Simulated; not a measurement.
# Co3W: tests of the settings, part 2 of 2

Aim, for Co3W: sweep the ratio of density to wavefunction cutoff, then make a cell with atoms moved and axes strained at random.

DFT r2SCAN, scalar-relativistic, plane waves, PAW. Earlier steps stand in the parts before.

### Step 5. Ratio of density to wavefunction cutoff: 9

File input.yaml:

```yaml
crystal:
  lattice:
    - [3.5668730067, 0.0, 0.0]
    - [0.0, 3.5668730067, 0.0]
    - [0.0, 0.0, 3.5668730067]
  atoms:
    - { symbol: Co, position: [0.5, 0.5, 0.0], spin: -0.53 }
    - { symbol: Co, position: [0.5, 0.0, 0.5], spin: -0.53 }
    - { symbol: Co, position: [0.0, 0.5, 0.5], spin: -0.53 }
    - { symbol: W, position: [0.0, 0.0, 0.0], spin: 0.2 }
basis:
  ecutwfc: 500
  ecutrho_ratio: 9
kpoints:
  mp_grid: { grid: [12, 12, 12] }
hamiltonian:
  xc: r2scan
scf:
  occupations: { method: gaussian, width: 0.1 }
output:
  forces: true
  stress: true
  eigenvalues: true
  populations: true
magnetization:
  spin_polarized: true
```

Launch:

```bash
$ dft run input.yaml --threads 1 --pin off --max-ram 2560MiB --backend cpu --events-out ev --progress --plain --runs-dir out
```

The program printed:

```text
Warning: RAYON_NUM_THREADS=1 ignored (pool sized by the plan → 1); use --threads N
Engine: dft, x86_64-unknown-linux-gnu
Pseudopotentials: kind: paw
Pseudopotential: Co, paw, valence charge 17, recommended cutoff 500 eV (meta_gga), Co.paw
Pseudopotential: W, paw, valence charge 14, recommended cutoff 500 eV (meta_gga), W.paw
Functional definition: r2SCAN
  parameter k0 = 0.174
  parameter k1 = 0.065
  parameter a1 = 4.9479
  exchange = r2scan_x(k0 = k0, k1 = k1, a1 = a1)
  correlation = r2scan_c
Crystal: 4 atoms, lattice volume = 45.380 Å³
Basis set: ecut = 500 eV, 1189 PW (Γ), exchange–correlation on 160×160×160 points (64 copies of the dense FFT grid, shifted against one another)
Bands: 41, of which v1, the nominal top of the filled ones, is band 33 counted from 1 (32 counted from 0)
Symmetry: 48 space group operations
Space group: Pm-3m (ITA 221), of the structure as read, at distance tolerance 3.6e-5 Å
Magnetic group: BNS 221.92 (UNI 1594), of the structure as read, at distance tolerance 3.6e-5 Å
k-points: 84 of 1728
Non-local potential: Co, projectors of the file, l = 0: 3, l = 1: 2, l = 2: 3, l = 3: 1
Non-local potential: W, projectors of the file, l = 0: 3, l = 1: 2, l = 2: 2, l = 3: 1
PAW form: soft (Blöchl's): semilocal exchange-correlation on the pseudo side does not see the compensation charge
PAW frozen core: Co, regenerated for the run's functional (the file was generated under x = pbe(κ = 0.804, μ = 0.2195149727645171), c = pbe(β = 0.06672455060314922))
PAW frozen core: W, regenerated for the run's functional (the file was generated under x = pbe(κ = 0.804, μ = 0.2195149727645171), c = pbe(β = 0.06672455060314922))
PAW one-centre angular grid: Co, 590 points (default); XC on 160 Gauss nodes
PAW one-centre angular grid: W, 590 points (default); XC on 160 Gauss nodes
Initial density: superposition of atomic densities (chi_scale 0.1, normalization cell)
Starting moments: Σ|m| = 1.79 μB on 4 of 4 sites
Initial wavefunctions: pseudopotential atomic-orbital guess
Functional: x = r2scan, c = r2scan; τ floored in thin density (d = 2e-4 eV/Å³)
SCF iter   1: F=—  HF=-25788.975884 eV  |F-HF|=—  |Δ(HF+E_count)|=         —  Δρ=5.92e-2 (↑5.92e-2 ↓5.47e-2)  dr2=3.37e0  dr2_τ=3.18e-2  dr2_m=1.83e-2  M=-1.054 μB ∫|m|=1.659 μB  β_m=1.00  ethr=3.10e-3  ⟨swp⟩=5.6  Hψ=22091  notcnv=0
Mixer restart at iter 1: flushing history
preconditioner: auto → Kerker (q_TF=auto, 2.897 Å⁻¹)  [metal: Δε(μ)=0.011 eV  Ē_g=6.497 eV  σ=0.100 eV  W_gap=0.06  n_scr=18 (ndim 8)  ℏωp=31.7 eV  f_vac=0.000  D(μ)=2.35/eV (n_scr^D=26)]
spin=Collinear: Kerker preconditioning applied to the charge; magnetization (m = ρ↑ − ρ↓) channel mixes plain (no charge-response kernel on spin).
SCF iter   2: F=—  HF=-25788.236522 eV  |F-HF|=—  |Δ(HF+E_count)|=   7.39e-1  Δρ=2.44e-2 (↑2.44e-2 ↓2.13e-2)  dr2=9.98e-1  dr2_τ=2.40e-2  dr2_m=6.83e-3  M=-1.023 μB ∫|m|=1.763 μB  β_m=1.00  ethr=3.10e-3  ⟨swp⟩=2.3  Hψ=11586  notcnv=0  defer=245  κ⁻¹=1.0e0(r=1)
SCF iter   3: F=—  HF=-25789.402774 eV  |F-HF|=—  |Δ(HF+E_count)|=    1.17e0  Δρ=2.04e-2 (↑2.04e-2 ↓2.00e-2)  dr2=9.58e-1  dr2_τ=2.87e-3  dr2_m=1.23e-3  M=-1.005 μB ∫|m|=1.803 μB  β_m=1.00  ethr=1.53e-3  ⟨swp⟩=2.2  Hψ=8171  notcnv=0  defer=248  κ⁻¹=1.7e-2(r=2)
SCF iter   4: F=—  HF=-25790.883345 eV  |F-HF|=—  |Δ(HF+E_count)|=    1.48e0  Δρ=1.46e-2 (↑1.43e-2 ↓1.46e-2)  dr2=6.26e-1  dr2_τ=1.25e-3  dr2_m=3.68e-4  M=-0.979 μB ∫|m|=1.834 μB  β_m=1.00  ethr=1.47e-3  ⟨swp⟩=2.9  Hψ=10616  notcnv=0  defer=247  κ⁻¹=1.0e-2(r=3)
SCF iter   5: F=—  HF=-25791.195721 eV  |F-HF|=—  |Δ(HF+E_count)|=   3.12e-1  Δρ=8.41e-3 (↑8.41e-3 ↓7.91e-3)  dr2=8.82e-2  dr2_τ=2.80e-3  dr2_m=7.72e-4  M=-0.967 μB ∫|m|=1.885 μB  β_m=1.00  ethr=9.63e-4  ⟨swp⟩=3.0  Hψ=13790  notcnv=0  defer=256  κ⁻¹=1.2e-3(r=4)
SCF iter   6: F=—  HF=-25791.349645 eV  |F-HF|=—  |Δ(HF+E_count)|=         —  Δρ=4.82e-3 (↑4.10e-3 ↓4.82e-3)  dr2=1.90e-2  dr2_τ=3.35e-4  dr2_m=3.38e-4  M=-1.005 μB ∫|m|=1.899 μB  β_m=1.00  ethr=1.36e-4  ⟨swp⟩=3.1  Hψ=13491  notcnv=0  defer=256
Mixer restart at iter 6: flushing history
SCF iter   7: F=—  HF=-25791.367779 eV  |F-HF|=—  |Δ(HF+E_count)|=   1.81e-2  Δρ=5.33e-3 (↑5.33e-3 ↓4.49e-3)  dr2=2.94e-2  dr2_τ=3.44e-4  dr2_m=1.07e-4  M=-1.012 μB ∫|m|=1.912 μB  β_m=1.00  ethr=2.92e-5  ⟨swp⟩=1.0  Hψ=6888  notcnv=0  defer=256  κ⁻¹=1.0e0(r=1)
SCF iter   8: F=—  HF=-25791.341986 eV  |F-HF|=—  |Δ(HF+E_count)|=   2.58e-2  Δρ=6.79e-3 (↑6.79e-3 ↓5.73e-3)  dr2=3.89e-2  dr2_τ=4.72e-4  dr2_m=2.04e-4  M=-1.003 μB ∫|m|=1.897 μB  β_m=1.00  ethr=2.92e-5  ⟨swp⟩=1.9  Hψ=7441  notcnv=0  defer=256  κ⁻¹=4.9e-1(r=2)
SCF iter   9: F=—  HF=-25791.384402 eV  |F-HF|=—  |Δ(HF+E_count)|=   4.24e-2  Δρ=2.21e-3 (↑2.21e-3 ↓1.85e-3)  dr2=7.67e-3  dr2_τ=2.08e-5  dr2_m=3.53e-5  M=-1.021 μB ∫|m|=1.930 μB  β_m=1.00  ethr=2.92e-5  ⟨swp⟩=2.0  Hψ=13517  notcnv=0  defer=256  κ⁻¹=4.3e-3(r=3)
SCF iter  10: F=—  HF=-25791.385120 eV  |F-HF|=—  |Δ(HF+E_count)|=   7.18e-4  Δρ=1.13e-3 (↑1.13e-3 ↓8.21e-4)  dr2=1.49e-3  dr2_τ=7.79e-6  dr2_m=1.76e-5  M=-1.023 μB ∫|m|=1.938 μB  β_m=1.00  ethr=1.18e-5  ⟨swp⟩=1.5  Hψ=8164  notcnv=0  defer=252  κ⁻¹=2.2e-3(r=4)
SCF iter  11: F=—  HF=-25791.385775 eV  |F-HF|=—  |Δ(HF+E_count)|=   6.55e-4  Δρ=1.97e-4 (↑1.97e-4 ↓1.23e-4)  dr2=2.28e-5  dr2_τ=3.04e-7  dr2_m=2.06e-6  M=-1.026 μB ∫|m|=1.948 μB  β_m=1.00  ethr=2.29e-6  ⟨swp⟩=2.0  Hψ=9401  notcnv=0  defer=250  κ⁻¹=3.7e-4(r=5)
SCF iter  12: F=—  HF=-25791.385799 eV  |F-HF|=—  |Δ(HF+E_count)|=   2.44e-5  Δρ=8.61e-5 (↑8.36e-5 ↓8.61e-5)  dr2=1.06e-5  dr2_τ=5.31e-8  dr2_m=7.19e-8  M=-1.027 μB ∫|m|=1.951 μB  β_m=1.00  ethr=3.51e-8  ⟨swp⟩=2.0  Hψ=12483  notcnv=0  defer=250  κ⁻¹=5.1e-5(r=6)
SCF iter  13: F=—  HF=-25791.385809 eV  |F-HF|=—  |Δ(HF+E_count)|=   9.99e-6  Δρ=3.95e-5 (↑2.33e-5 ↓3.95e-5)  dr2=1.00e-6  dr2_τ=6.72e-8  dr2_m=7.83e-8  M=-1.027 μB ∫|m|=1.953 μB  β_m=1.00  ethr=1.63e-8  ⟨swp⟩=2.0  Hψ=12350  notcnv=0  defer=250  κ⁻¹=1.0e-5(r=7)
SCF iter  14: F=—  HF=-25791.385811 eV  |F-HF|=—  |Δ(HF+E_count)|=   1.69e-6  Δρ=2.37e-5 (↑2.37e-5 ↓2.17e-5)  dr2=6.59e-7  dr2_τ=8.04e-9  dr2_m=3.25e-9  M=-1.028 μB ∫|m|=1.953 μB  β_m=1.00  ethr=1.55e-9  ⟨swp⟩=2.0  Hψ=12362  notcnv=0  defer=250  κ⁻¹=3.0e-6(r=8)
SCF iter  15: F=—  HF=-25791.385811 eV  |F-HF|=—  |Δ(HF+E_count)|=   2.78e-7  Δρ=1.58e-5 (↑1.58e-5 ↓1.14e-5)  dr2=1.93e-7  dr2_τ=3.08e-9  dr2_m=9.41e-9  M=-1.028 μB ∫|m|=1.953 μB  β_m=1.00  ethr=1.01e-9  ⟨swp⟩=2.0  Hψ=9342  notcnv=0  defer=250  κ⁻¹=1.2e-6(r=8)
SCF iter  16: F=—  HF=-25791.385811 eV  |F-HF|=—  |Δ(HF+E_count)|=   2.87e-8  Δρ=4.93e-6 (↑4.68e-6 ↓4.93e-6)  dr2=1.64e-8  dr2_τ=5.51e-10  dr2_m=3.68e-10  M=-1.027 μB ∫|m|=1.953 μB  β_m=1.00  ethr=2.96e-10  ⟨swp⟩=2.0  Hψ=12367  notcnv=0  defer=250  κ⁻¹=1.6e-7(r=8)
SCF iter  17: F=—  HF=-25791.385811 eV  |F-HF|=—  |Δ(HF+E_count)|=   4.18e-8  Δρ=3.35e-6 (↑3.35e-6 ↓3.35e-6)  dr2=8.63e-9  dr2_τ=3.81e-10  dr2_m=3.58e-10  M=-1.027 μB ∫|m|=1.953 μB  β_m=1.00  ethr=2.52e-11  ⟨swp⟩=2.0  Hψ=9656  notcnv=0  defer=250  κ⁻¹=1.8e-7(r=8)
SCF iter  18: F=-25791.385811 eV  HF=-25791.385811 eV  |F-HF|=1.79e-8  |Δ(HF+E_count)|=   5.53e-8  Δρ=4.89e-6 (↑4.89e-6 ↓2.48e-6)  dr2=2.35e-8  dr2_τ=2.09e-10  dr2_m=9.19e-10  M=-1.028 μB ∫|m|=1.953 μB  ethr=1.33e-11  ⟨swp⟩=8.3  Hψ=26647  notcnv=0
SCF 1 converged in 18 iterations: F = -25791.385811 eV  dr2 = 2.35e-8
this state was not tested for a lower state beside it, because the mixer in use, unlike msr1, does not test its closes by its own steps (another_mixer; see scf.mixing.algorithm and scf.lower_state_search)
SCF converged after 18 iterations
Magnetization: -1.0275 μB (31.9862 up, 33.0138 down)
Absolute magnetization: 1.9540 μB (∫|ρ↑−ρ↓|, with the PAW one-centre terms)
Spin contamination: 0.1046 ħ² per cell (⟨S²⟩ above its minimum at these occupations)
Per-site moments (μB) at R_I (Å): [(-0.48210848593245986, 1.0403910374008882), (-0.4821084859324596, 1.0403910374008882), (-0.4821084859324602, 1.0403910374008882), (0.17927196453309646, 1.0403910374008882)]
Free energy (F): -25791.385811 eV
Harris-Foulkes:  -25791.385811 eV  (|F-HF|=1.79e-8)
Internal energy: -25791.379408 eV  (E = F + TS)
E sigma→0 (E₀):  -25791.382610 eV
Entropy (-TS):   -0.006403 eV (-1.601 meV/atom)
Fermi energy:    21.512098 eV
--- Per-component energies (eV) ---
  E_band       = -777.857960
  E_kinetic    = 1824.364226
  E_local      = -9156.160265  (includes V_loc(G=0)·N_el)
  E_nonlocal   = 1366.853810
  E_hartree    = 3870.640706
  E_xc         = -725.399852
  E_vxc        = -955.165107  (∫ρ·V_xc dr)
  E_paw        = -13164.249217  (= ΣΔE_a)
  E_vpaw       = -1657.122209  (= ΣTr[D̂ρ^β])
  E_aug_tail   = -0.000008  (compensation charges beyond the density's cutoff)
  E_vtau       = 58.078085  (kinetic-family band-sum trace: ∫τ·v_τ [+ j·A + Jᵃ·Aᵃ] dr)
  E_ewald      = -9805.955241
  E_core_change = -1.473567  (= ΣΔE_core)
  E_smearing   = -0.006403  (= −TS)
  E_closure    = 0.000000  (closes the sum)
  Σ components = -25791.385811   (vs F -25791.385811, Δ=0.00e0)
--- Forces (eV/Å), atoms counted from 1 ---
  atom   1  Co     0.00000000     0.00000000     0.00000000
  atom   2  Co     0.00000000    -0.00000000    -0.00000000
  atom   3  Co     0.00000000     0.00000000    -0.00000000
  atom   4  W     -0.00000000     0.00000000    -0.00000000
  max |Σ_I F_I| component: 1.31e-28 eV/Å
--- Stress (GPa, compression-positive) ---
       -0.549973       0.000000      -0.000000
       -0.000000      -0.549973       0.000000
       -0.000000       0.000000      -0.549973
  P = ⅓ Tr σ = -0.5500 GPa (-5.500 kbar)
--- Band table (eV; the first three rows and the last of 168) ---
  k-point 0 ↑: bands = ["-76.7806", "-76.7331", "-76.7331", "-55.0802", "-38.7312", "-38.7312", "-38.7312", "-38.6595", "-38.6595", "-38.6595", "-38.3950", "-38.3950", "-38.3950", "-18.6754", "-18.6754", "-18.6754", "11.1579", "15.1096", "15.1096", "16.6677", "16.6677", "16.6677", "16.6971", "19.7950", "19.7950", "19.7950", "20.8756", "20.8756", "21.6950", "22.4421", "22.4421", "22.4421", "23.4558", "23.4558", "23.9339", "23.9339", "23.9339", "24.7727", "24.7727", "24.7727", "32.2427"]
  k-point 1 ↑: bands = ["-76.7799", "-76.7338", "-76.7331", "-55.0802", "-38.7296", "-38.7296", "-38.7290", "-38.6601", "-38.6601", "-38.6597", "-38.3973", "-38.3960", "-38.3960", "-18.6814", "-18.6758", "-18.6758", "11.2675", "15.1726", "15.1798", "16.7079", "16.7185", "16.7185", "16.7318", "19.7438", "19.8273", "19.8273", "20.8342", "20.8829", "21.6523", "22.1480", "22.1480", "22.4422", "23.0431", "23.3944", "23.5931", "23.5931", "23.9707", "24.7585", "25.3603", "25.3603", "32.4532"]
  k-point 2 ↑: bands = ["-76.7778", "-76.7359", "-76.7331", "-55.0801", "-38.7248", "-38.7248", "-38.7228", "-38.6619", "-38.6619", "-38.6603", "-38.4037", "-38.3988", "-38.3988", "-18.6977", "-18.6767", "-18.6767", "11.5886", "15.3535", "15.3639", "16.8253", "16.8339", "16.8701", "16.8701", "19.5959", "19.9224", "19.9224", "20.7131", "20.8998", "21.4738", "21.4738", "21.5227", "22.1924", "22.4426", "23.1498", "23.1498", "23.2314", "23.8546", "24.7210", "26.3657", "26.3657", "32.8124"]
  k-point 83 ↓: bands = ["-77.5661", "-77.5661", "-77.5661", "-54.9571", "-39.5494", "-39.4945", "-39.4945", "-39.4945", "-39.3179", "-39.3179", "-39.3179", "-39.3019", "-39.3019", "-18.5692", "-18.5692", "-18.5692", "15.2916", "15.2916", "15.2916", "16.1907", "18.8526", "18.8526", "18.8526", "19.1121", "19.1121", "19.1949", "19.1949", "19.1949", "20.7412", "21.0091", "21.0091", "21.0091", "21.4534", "21.4534", "21.4534", "22.7113", "22.7113", "22.7113", "24.1851", "24.1851", "29.1502"]
--- Löwdin populations: 4 sites ---
  site symbol       q [e]    m [muB]
     0     Co     16.7620    -0.4819
     1     Co     16.7620    -0.4819
     2     Co     16.7620    -0.4819
     3      W     13.9252     0.3025
  spilling = 0.012136 (of n_electrons = 65.000000)
```

It took 39 s on 1 thread of Intel Xeon 6975P-C (Granite Rapids), shared host; peak memory 0.97 GiB.

This run gives -6447.8457 eV/atom at zero smearing, pressure -0.55 GPa and no gap on the mesh. Site moments in spheres: Co -0.48 (×3), W +0.18 μB; cell moment -1.03 μB. The log warns that the state wasn't tested for a lower one.

### Step 6. Summary: the ratio of density to wavefunction cutoff

ΔE: energy per atom at zero smearing, less that of the run at 9. Pressure is positive in compression.

```csv
ratio,ΔE (meV/atom),pressure (GPa),cell moment (μB),SCF cycles,CPU time
2,-1.42,-0.41,-1.03,19,52 s
3,-0.02,-0.55,-1.03,19,60 s
9,0.00,-0.55,-1.03,18,39 s
```

CPU times come from a shared host, so they are rough.

### Step 7. Atoms moved at random, cell strained

File input.yaml:

```yaml
crystal:
  lattice:
    - [3.5454491167, -0.0045701451, 0.0132069141]
    - [-0.0045701451, 3.5840370122, 0.0089892054]
    - [0.0132069141, 0.0089892054, 3.5943167274]
  atoms:
    - { symbol: Co, position: [0.503504538, 0.5486693156, -0.0479906039], spin: -0.53 }
    - { symbol: Co, position: [0.4855240744, 0.0130227705, 0.4578630406], spin: -0.53 }
    - { symbol: Co, position: [0.014950078, 0.5009312238, 0.476556018], spin: -0.53 }
    - { symbol: W, position: [0.0235568831, -0.0428277172, 0.0334522501], spin: 0.2 }
basis:
  ecutwfc: 500
kpoints:
  mp_grid: { grid: [8, 8, 8] }
hamiltonian:
  xc: r2scan
scf:
  occupations: { method: gaussian, width: 0.1 }
output:
  forces: true
  stress: true
  eigenvalues: true
  populations: true
magnetization:
  spin_polarized: true
```

Launch:

```bash
$ dft run input.yaml --threads 1 --pin off --max-ram 2560MiB --backend cpu --events-out ev --progress --plain --runs-dir out
```

The program printed (excerpt; [...] marks lines left out):

```text
Warning: RAYON_NUM_THREADS=1 ignored (pool sized by the plan → 1); use --threads N
[...]
[... 4 set-up lines as earlier in the session ...]
[...]
Crystal: 4 atoms, lattice volume = 45.672 Å³
Basis set: ecut = 500 eV, 1185 PW (Γ), exchange–correlation on 108×108×108 points (64 copies of the dense FFT grid, shifted against one another)
Bands: 41, of which v1, the nominal top of the filled ones, is band 33 counted from 1 (32 counted from 0)
Symmetry: 1 space group operations
Space group: P1 (ITA 1), of the structure as read, at distance tolerance 3.6e-5 Å
Magnetic group: BNS 1.1 (UNI 1), of the structure as read, at distance tolerance 3.6e-5 Å
k-points: 260 of 512 (time reversal used)
[...]
Free energy (F): -25790.599533 eV
[...]
E sigma→0 (E₀):  -25790.596636 eV
Entropy (-TS):   -0.005794 eV (-1.448 meV/atom)
Fermi energy:    21.337938 eV
[...]
--- Forces (eV/Å), atoms counted from 1 ---
  atom   1  Co     0.65902204    -2.50217655     0.79838776
  atom   2  Co     1.40390666     0.26452673     1.43574481
  atom   3  Co    -0.73728484    -0.42705719     0.42287643
  atom   4  W     -1.32566072     2.66473637    -2.65703214
[...]
--- Stress (GPa, compression-positive) ---
       13.738299      -2.191476       2.694553
       -2.191478       7.883648      -3.583351
        2.694552      -3.583350       8.028676
  P = ⅓ Tr σ = 9.8835 GPa (98.835 kbar)
--- Band table (eV; the first three rows and the last of 520) ---
[...]
--- Löwdin populations: 4 sites ---
  site symbol       q [e]    m [muB]
     0     Co     16.7755    -0.3936
     1     Co     16.7720    -0.4803
     2     Co     16.7777    -0.4927
     3      W     13.9235     0.3051
  spilling = 0.011559 (of n_electrons = 65.000000)
```

Wall time 3.6 min (1 thread of Intel Xeon 6975P-C (Granite Rapids), shared host); peak memory 1.1 GiB.

Site by site:

```csv
atom,moment in the atom's sphere (μB),Löwdin electrons
Co1,-0.40,16.78
Co2,-0.49,16.77
Co3,-0.50,16.78
W4,0.15,13.92
```

The Löwdin counts miss 0.75 of the 65 electrons, which the atomic orbitals do not span, so they are no charges.

The change: all atoms moved at random (spread 0.1 Å), cell strained at random (1 %), on a 8×8×8 mesh.

Read-out: -6447.6492 eV/atom at zero smearing, pressure 9.88 GPa, largest force 3.990 eV/Å and no gap on the mesh. Site moments in spheres: Co -0.40, Co -0.49, Co -0.50, W +0.15 μB; cell moment -0.95 μB. The log warns that the state wasn't tested for a lower one.

### Step 8. Results

What follows sums up all 2 parts.

| quantity | value |
| --- | --- |
| ratio of density to wavefunction cutoff: within 10 and 1 meV/atom of 9 from | 2; 3 |
| displaced cell | pressure 9.9 GPa, no gap on the mesh, moments Co -0.40, Co -0.49, Co -0.50 μB |

What this shows: For the ratio of density to wavefunction cutoff, the energy stays within 1 meV/atom of the reference from 3 on. The reference is only the best run made, not a proven limit. The magnetic state reached may not be the lowest one. Spin-orbit coupling is left out for W. The small moment in this metal comes from r2SCAN alone, which enlarges such moments; no other functional was run here. In some runs cutoff or mesh lie under the advised values, so their numbers carry a basis error.
